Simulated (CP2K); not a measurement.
Input of a CP2K 2026.2 run:

The input coo_scf.inp:

```
&GLOBAL
  PROJECT coo_scf
  RUN_TYPE ENERGY_FORCE
  PRINT_LEVEL LOW
&END GLOBAL
&FORCE_EVAL
  METHOD QS
  STRESS_TENSOR ANALYTICAL
  &DFT
    BASIS_SET_FILE_NAME BASIS_MOLOPT_UZH
    POTENTIAL_FILE_NAME POTENTIAL_UZH
    UKS T
    MULTIPLICITY 4
    &MGRID
      CUTOFF 850
      REL_CUTOFF 60
      NGRIDS 5
    &END MGRID
    &QS
      METHOD GPW
      EPS_DEFAULT 1.0E-10
    &END QS
    &KPOINTS
      SCHEME MONKHORST-PACK 11 11 11
      GAMMA_CENTERED T
      SYMMETRY T
      SYMMETRY_BACKEND SPGLIB
    &END KPOINTS
    &SCF
      SCF_GUESS ATOMIC
      EPS_SCF 1.0E-6
      MAX_SCF 150
      ADDED_MOS 13 16
      CHOLESKY OFF
      EPS_EIGVAL 1.0E-7
      &DIAGONALIZATION ON
        ALGORITHM STANDARD
      &END DIAGONALIZATION
      &MIXING ON
        METHOD PULAY_MIXING
        ALPHA 0.4
        BETA 1.5
        NBUFFER 6
      &END MIXING
      &SMEAR ON
        METHOD FERMI_DIRAC
        ELECTRONIC_TEMPERATURE [K] 580.226
      &END SMEAR
    &END SCF
    &XC
      &XC_FUNCTIONAL
        &PBE
          PARAMETRIZATION PBESOL
        &END PBE
      &END XC_FUNCTIONAL
    &END XC
    &PRINT
      &KPOINTS ON
      &END KPOINTS
      &MULLIKEN ON
      &END MULLIKEN
      &MO ON
        ENERGIES T
        OCCUPATION_NUMBERS T
        &EACH
          QS_SCF 0
        &END EACH
        ADD_LAST NUMERIC
      &END MO
      &LOWDIN ON
      &END LOWDIN
      &HIRSHFELD ON
        SHAPE_FUNCTION DENSITY
      &END HIRSHFELD
    &END PRINT
  &END DFT
  &SUBSYS
    &CELL
      ABC 3.0143962082 3.0143962082 3.0143962082
      ALPHA_BETA_GAMMA 60.0000000009 60.0000000003 60.0000000003
      PERIODIC XYZ
    &END CELL
    &COORD
      SCALED
      Co  0.0000000000 0.0000000000 0.0000000000
      O   0.5000000000 0.5000000000 0.5000000000
    &END COORD
    &KIND Co
      BASIS_SET TZVP-MOLOPT-PBE-GTH-q17
      POTENTIAL GTH-PBE-q17
      MAGNETIZATION 2.0
    &END KIND
    &KIND O
      BASIS_SET TZVP-MOLOPT-PBE-GTH-q6
      POTENTIAL GTH-PBE-q6
    &END KIND
    &PRINT
      &ATOMIC_COORDINATES ON
      &END ATOMIC_COORDINATES
      &CELL ON
      &END CELL
    &END PRINT
  &END SUBSYS
  &PRINT
    &FORCES ON
    &END FORCES
    &STRESS_TENSOR ON
    &END STRESS_TENSOR
  &END PRINT
&END FORCE_EVAL
```

Potentials or basis: POTENTIAL_UZH Co GTH-PBE-q17, O GTH-PBE-q6; TZVP-MOLOPT-PBE-GTH basis.

Command:

```console
$ OMP_NUM_THREADS=1 cp2k.psmp -i coo_scf.inp -o coo_scf.out
```

Task: What does it give for the Hirshfeld charges?

Result: Co +0.21; O -0.21 e.

Task: What does it give for the Mulliken charges?

Result: Co +0.93; O -0.93 e.

Task: Estimate the pressure.

Result: -9.1 GPa.

Caveat: the potentials were made for another functional, which shifts forces and pressure; the basis of atomic orbitals isn't converged, which shifts pressures, moduli and gaps; a cell with one magnetic atom can't hold antiferromagnetic order, which such compounds often take.

The PBEsol single point behind this (2 atoms in its input) took 4.5 min on one thread of Intel Xeon 6975P-C (Granite Rapids). The host was shared with other jobs, which can slow a run.
